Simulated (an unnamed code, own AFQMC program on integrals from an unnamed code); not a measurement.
# The tungsten atom (septet): quantum Monte Carlo beside coupled cluster, def2-TZVPP

Aim: compute the tungsten atom (septet) with auxiliary-field quantum Monte Carlo on the same integrals as coupled cluster, and set the energies side by side.

Computed with the unnamed code, Gaussian basis, and an in-house AFQMC program on its integrals; all values are calculated. Level: def2-TZVPP, frozen cores.

Plan: Full CI; PBE (unrestricted); r2SCAN (unrestricted); CCSD(T) on UHF; PBE0 (unrestricted); B3LYP (unrestricted); CCSDT(Q) on UHF; wB97M-V (unrestricted); B2PLYP (unrestricted); Phaseless AFQMC, CISD trial on UHF; Phaseless AFQMC, single-determinant trial on UHF; Free-projection AFQMC, CISD trial on UHF.

1 further run of the same task is left out (it didn't finish).

## (1) The atom

A free atom, in its lowest state of this spin that the program finds. No spin-orbit coupling is included. Elements past krypton take def2 core potentials.

1 atom, charge 0, spin multiplicity 7.

## (2) Full CI

in.yaml

```yaml
crystal:
  periodic: [false, false, false]
  atoms:
    - {symbol: W, position_ang: [0.000000, 0.000000, 0.000000]}
basis:
  gaussian: {orbitals: def2-TZVPP}
magnetization: {spin_polarized: false, initial_magnetization: 6}
correlation: {method: fci, electrons: outside_noble_gas}
```

Started as:

```bash
$ dft run in.yaml --threads 1 --pin off --events-out ev --progress --plain --max-ram 15360MiB --backend cuda --devices 0, --max-vram 18GiB
```

Output:

```text
Functional definition: HF
  name "HF"
  cite "Fock, Z. Phys. 61, 126 (1930) doi:10.1007/BF01340294"
  parent pbe
  exchange = exact_x
  correlation = 0
588 factors; integrals over basis functions are off by at most 6.9e-8 eV
mean field evaluation 1: about -1805.3603 eV, gradient 7.7e0 eV
mean field evaluation 2: about -1805.3603 eV, gradient 7.7e0 eV
mean field evaluation 4: about -1805.5944 eV, gradient 2.3e0 eV
mean field evaluation 8: about -1805.6185 eV, gradient 6.5e-5 eV
mean field -1805.61852194 eV, -66.3552567891 hartree, gradient 1.8e-6 eV, S^2 12.000000; 0 other end points of the search recorded, 0 dependent functions left out
mean field evaluation 16: about -1805.7558 eV, gradient 4.6e-1 eV
4 core orbitals not correlated: weight in the atoms' cores, before any rotation towards them, 1.000 or more for the frozen orbitals, at most 0.000 for the correlated occupied ones
reference -1805.61852194 eV, -66.3552567891 hartree; 6, 0 occupied and 46, 52 virtual orbitals, 588 factors
Error: with vectors over 2545252 determinants and the model space of their search the run needs 17.28 GiB of the host's memory, and 15.00 GiB are given; the device can't take them either
refused for memory
```

It took 9 s on 1 × NVIDIA H100 80GB HBM3 with 1 thread of AMD EPYC 7R13 (Zen 3), shared host; peak host memory 2.6 GiB.

The run was refused for memory; it gives no energy for the table.

## (3) PBE (unrestricted)

in.yaml

```yaml
crystal:
  periodic: [false, false, false]
  atoms:
    - {symbol: W, position_ang: [0.000000, 0.000000, 0.000000]}
basis:
  gaussian: {orbitals: def2-TZVPP}
magnetization: {spin_polarized: true, initial_magnetization: 6}
hamiltonian: {xc: {name: PBE}}
output: {orbitals: {seedname: orbitals}}
```

Started as:

```bash
$ dft run in.yaml --threads 1 --pin off --events-out ev --progress --plain --max-ram 5120MiB --backend cpu
```

Output:

```text
Functional definition: PBE
  name "PBE"
  cite "Perdew, Burke & Ernzerhof, Phys. Rev. Lett. 77, 3865 (1996) doi:10.1103/PhysRevLett.77.3865"
  parent pbe
  parameter kappa = 0.804
  parameter beta = 0.06672455060314922
  exchange = pbe_x(kappa = kappa, mu = beta*pi^2/3)
  correlation = pbe_c(beta = beta)
335 factors; their error is unknown
mean field evaluation 1: about -1820.9213 eV, gradient 1.7e1 eV
mean field evaluation 2: about -1819.7504 eV, gradient 2.2e1 eV
mean field evaluation 4: about -1822.4044 eV, gradient 9.9e-2 eV
mean field evaluation 8: about -1822.4015 eV, gradient 3.9e-5 eV
mean field -1822.40151326 eV, -66.9720203440 hartree, gradient 3.9e-5 eV, S^2 12.000734; 0 other end points of the search recorded, 0 dependent functions left out
reference -1822.40154605 eV, -66.9720215493 hartree; 10, 4 occupied and 46, 52 virtual orbitals, 335 factors
Total energy: -1822.40154605 eV, -66.9720215493 hartree
```

It took 0.69 s on 1 thread of AMD EPYC 7R13 (Zen 3), shared host; peak memory 1.5 GiB.

From the report: ⟨S²⟩ of the determinant 12.001 (pure septet: 12.00).

## (4) r2SCAN (unrestricted)

Changes to in.yaml since step 3:

```diff
@@ -7,3 +7,2 @@
 magnetization: {spin_polarized: true, initial_magnetization: 6}
-hamiltonian: {xc: {name: PBE}}
-output: {orbitals: {seedname: orbitals}}
+hamiltonian: {xc: {name: r2SCAN}}
```

Launched as before.

Output:

```text
Functional definition: r2SCAN
  name "r2SCAN"
  cite "Furness, Kaplan, Ning, Perdew & Sun, J. Phys. Chem. Lett. 11, 8208 (2020) doi:10.1021/acs.jpclett.0c02405"
  cite "Furness, Kaplan, Ning, Perdew & Sun, J. Phys. Chem. Lett. 11, 9248 (2020) doi:10.1021/acs.jpclett.0c03077"
  parent r2scan
  parameter k0 = 0.174
  parameter k1 = 0.065
  parameter a1 = 4.9479
  exchange = r2scan_x(k0 = k0, k1 = k1, a1 = a1)
  correlation = r2scan_c
335 factors; their error is unknown
mean field evaluation 1: about -1821.5642 eV, gradient 1.6e1 eV
mean field evaluation 2: about -1821.2967 eV, gradient 1.7e1 eV
mean field evaluation 4: about -1822.8311 eV, gradient 9.2e-2 eV
mean field evaluation 8: about -1822.8296 eV, gradient 2.8e-4 eV
mean field -1822.82963473 eV, -66.9877535180 hartree, gradient 1.3e-5 eV, S^2 12.002023; 0 other end points of the search recorded, 0 dependent functions left out
reference -1822.82964858 eV, -66.9877540271 hartree; 10, 4 occupied and 46, 52 virtual orbitals, 335 factors
Total energy: -1822.82964858 eV, -66.9877540271 hartree
```

Run time: 1.4 s. Hardware: 1 thread of AMD EPYC 7R13 (Zen 3), shared host; peak memory 1.5 GiB.

From the report: ⟨S²⟩ of the determinant 12.002 (pure septet: 12.00).

## (5) CCSD(T) on UHF

Changes to in.yaml since step 4:

```diff
@@ -7,2 +7,2 @@
 magnetization: {spin_polarized: true, initial_magnetization: 6}
-hamiltonian: {xc: {name: r2SCAN}}
+correlation: {method: ccsd_t, electrons: outside_noble_gas, hamiltonian_folder: ham}
```

Started as:

```bash
$ dft run in.yaml --threads 1 --pin off --events-out ev --progress --plain --max-ram 15360MiB --backend cuda --devices 0, --max-vram 18GiB
```

Output, cut to the lines that bear on the results:

```text
Functional definition: HF
  name "HF"
  cite "Fock, Z. Phys. 61, 126 (1930) doi:10.1007/BF01340294"
  parent pbe
[...]
367 factors; integrals over basis functions are off by at most 2.1e-4 eV
[...]
mean field -1805.76035349 eV, -66.3604690024 hartree, gradient 3.8e-6 eV, S^2 12.005685; 1 other end points of the search recorded, 0 dependent functions left out
determinant -1805.76035349 eV, -66.3604690024 hartree, with singles and doubles -1808.03481886 eV, -66.4440540630 hartree
determinant -1803.43312091 eV, -66.2749447827 hartree, with singles and doubles -1805.12944552 eV, -66.3372835623 hartree
4 core orbitals not correlated: weight in the atoms' cores, before any rotation towards them, 0.999 or more for the frozen orbitals, at most 0.000 for the correlated occupied ones
reference -1805.76035349 eV, -66.3604690024 hartree; 6, 0 occupied and 46, 52 virtual orbitals, 367 factors
second order -2.02391467 eV of doubles, -0.00000000 eV of singles
cycle   1  -2.25047343 eV  change   -1.9e-1 eV  update   9.5e-3
[...]
cycle   6  -2.25307229 eV  change   -6.2e-6 eV  update   7.4e-6
perturbative correction -0.06119112 eV, -0.0022487320 hartree
Total energy: -1808.07461689 eV, -66.4455166138 hartree
```

Run time: 2.5 s. Hardware: 1 × NVIDIA H100 80GB HBM3 with 1 thread of AMD EPYC 7R13 (Zen 3), shared host; peak host memory 1.5 GiB.

From the report: ⟨S²⟩ of the determinant 12.006 (pure septet: 12.00); correlation -2.3143 eV; T1 0.007; largest double amplitude 0.03.

This run also writes the integrals to the folder ham.

## (6) PBE0 (unrestricted)

in.yaml

```yaml
crystal:
  periodic: [false, false, false]
  atoms:
    - {symbol: W, position_ang: [0.000000, 0.000000, 0.000000]}
basis:
  gaussian: {orbitals: def2-TZVPP}
magnetization: {spin_polarized: true, initial_magnetization: 6}
hamiltonian: {xc: {name: PBE0}}
output: {orbitals: {seedname: orbitals}}
```

Started as:

```bash
$ dft run in.yaml --threads 1 --pin off --events-out ev --progress --plain --max-ram 5120MiB --backend cpu
```

Output:

```text
Functional definition: PBE0
  name "PBE0"
  cite "Adamo & Barone, J. Chem. Phys. 110, 6158 (1999) doi:10.1063/1.478522"
  cite "Perdew, Burke & Ernzerhof, Phys. Rev. Lett. 77, 3865 (1996) doi:10.1103/PhysRevLett.77.3865"
  parent pbe
  parameter a = 0.25
  parameter kappa = 0.804
  parameter beta = 0.06672455060314922
  exchange = (1 - a)*pbe_x(kappa = kappa, mu = beta*pi^2/3) + a*exact_x
  correlation = pbe_c(beta = beta)
400 factors; their error is unknown
mean field evaluation 1: about -1820.3846 eV, gradient 1.4e1 eV
mean field evaluation 2: about -1820.5568 eV, gradient 1.3e1 eV
mean field evaluation 4: about -1821.4021 eV, gradient 2.2e-2 eV
mean field evaluation 8: about -1821.4106 eV, gradient 6.3e-5 eV
mean field -1821.41064143 eV, -66.9356064760 hartree, gradient 6.3e-5 eV, S^2 12.001413; 0 other end points of the search recorded, 0 dependent functions left out
reference -1821.41066602 eV, -66.9356073797 hartree; 10, 4 occupied and 46, 52 virtual orbitals, 400 factors
Total energy: -1821.41066602 eV, -66.9356073797 hartree
```

Run time: 0.67 s. Hardware: 1 thread of AMD EPYC 7R13 (Zen 3), shared host; peak memory 1.5 GiB.

From the report: ⟨S²⟩ of the determinant 12.001 (pure septet: 12.00).

## (7) B3LYP (unrestricted)

Changes to in.yaml since step 6:

```diff
@@ -7,3 +7,2 @@
 magnetization: {spin_polarized: true, initial_magnetization: 6}
-hamiltonian: {xc: {name: PBE0}}
-output: {orbitals: {seedname: orbitals}}
+hamiltonian: {xc: {name: B3LYP}}
```

Launched as before.

Output:

```text
Functional definition: B3LYP
  name "B3LYP"
  cite "Stephens, Devlin, Chabalowski & Frisch, J. Phys. Chem. 98, 11623 (1994) doi:10.1021/j100096a001"
  cite "Becke, Phys. Rev. A 38, 3098 (1988) doi:10.1103/PhysRevA.38.3098"
  cite "Lee, Yang & Parr, Phys. Rev. B 37, 785 (1988) doi:10.1103/PhysRevB.37.785"
  cite "Vosko, Wilk & Nusair, Can. J. Phys. 58, 1200 (1980) doi:10.1139/p80-159"
  parameter a0 = 0.2
  parameter ax = 0.72
  parameter ac = 0.81
  exchange = (1 - a0 - ax)*slater_x + ax*b88_x + a0*exact_x
  correlation = (1 - ac)*vwn_rpa_c + ac*lyp_c
380 factors; their error is unknown
mean field evaluation 1: about -1820.6688 eV, gradient 1.5e1 eV
mean field evaluation 2: about -1820.6234 eV, gradient 1.6e1 eV
mean field evaluation 4: about -1821.8411 eV, gradient 4.9e-2 eV
mean field evaluation 8: about -1821.8473 eV, gradient 2.2e-4 eV
mean field -1821.84734741 eV, -66.9516551247 hartree, gradient 6.9e-6 eV, S^2 12.000543; 0 other end points of the search recorded, 0 dependent functions left out
reference -1821.84751612 eV, -66.9516613249 hartree; 10, 4 occupied and 46, 52 virtual orbitals, 380 factors
Total energy: -1821.84751612 eV, -66.9516613249 hartree
```

It took 0.85 s on 1 thread of AMD EPYC 7R13 (Zen 3), shared host; peak memory 1.5 GiB.

From the report: ⟨S²⟩ of the determinant 12.001 (pure septet: 12.00).

## (8) CCSDT(Q) on UHF

Changes to in.yaml since step 7:

```diff
@@ -7,2 +7,2 @@
 magnetization: {spin_polarized: true, initial_magnetization: 6}
-hamiltonian: {xc: {name: B3LYP}}
+correlation: {method: ccsdt_q, electrons: outside_noble_gas}
```

Started as:

```bash
$ dft run in.yaml --threads 1 --pin off --events-out ev --progress --plain --max-ram 15360MiB --backend cuda --devices 0, --max-vram 18GiB
```

Output, cut to the lines that bear on the results:

```text
Functional definition: HF
  name "HF"
  cite "Fock, Z. Phys. 61, 126 (1930) doi:10.1007/BF01340294"
  parent pbe
[...]
588 factors; integrals over basis functions are off by at most 6.9e-8 eV
[...]
mean field -1805.76035351 eV, -66.3604690031 hartree, gradient 3.8e-6 eV, S^2 12.005685; 1 other end points of the search recorded, 0 dependent functions left out
determinant -1805.76035351 eV, -66.3604690031 hartree, with singles and doubles -1808.03481039 eV, -66.4440537520 hartree
determinant -1803.43312049 eV, -66.2749447671 hartree, with singles and doubles -1805.12943916 eV, -66.3372833283 hartree
4 core orbitals not correlated: weight in the atoms' cores, before any rotation towards them, 0.999 or more for the frozen orbitals, at most 0.000 for the correlated occupied ones
reference -1805.76035351 eV, -66.3604690031 hartree; 6, 0 occupied and 46, 52 virtual orbitals, 588 factors
second order -2.02390506 eV of doubles, -0.00000000 eV of singles
cycle   1  -2.21179660 eV  change   -1.9e-1 eV  update   3.6e-2
[...]
cycle  10  -2.32356740 eV  change   -6.0e-7 eV  update   9.3e-8
perturbative correction -0.00123832 eV, -0.0000455074 hartree
Total energy: -1808.08515923 eV, -66.4459040375 hartree
```

Wall time 2.6 s (1 × NVIDIA H100 80GB HBM3 with 1 thread of AMD EPYC 7R13 (Zen 3), shared host); peak host memory 1.5 GiB.

From the report: ⟨S²⟩ of the determinant 12.006 (pure septet: 12.00); correlation -2.3248 eV; T1 0.007; largest double amplitude 0.04.

(Part 1 of 2 ends here.)
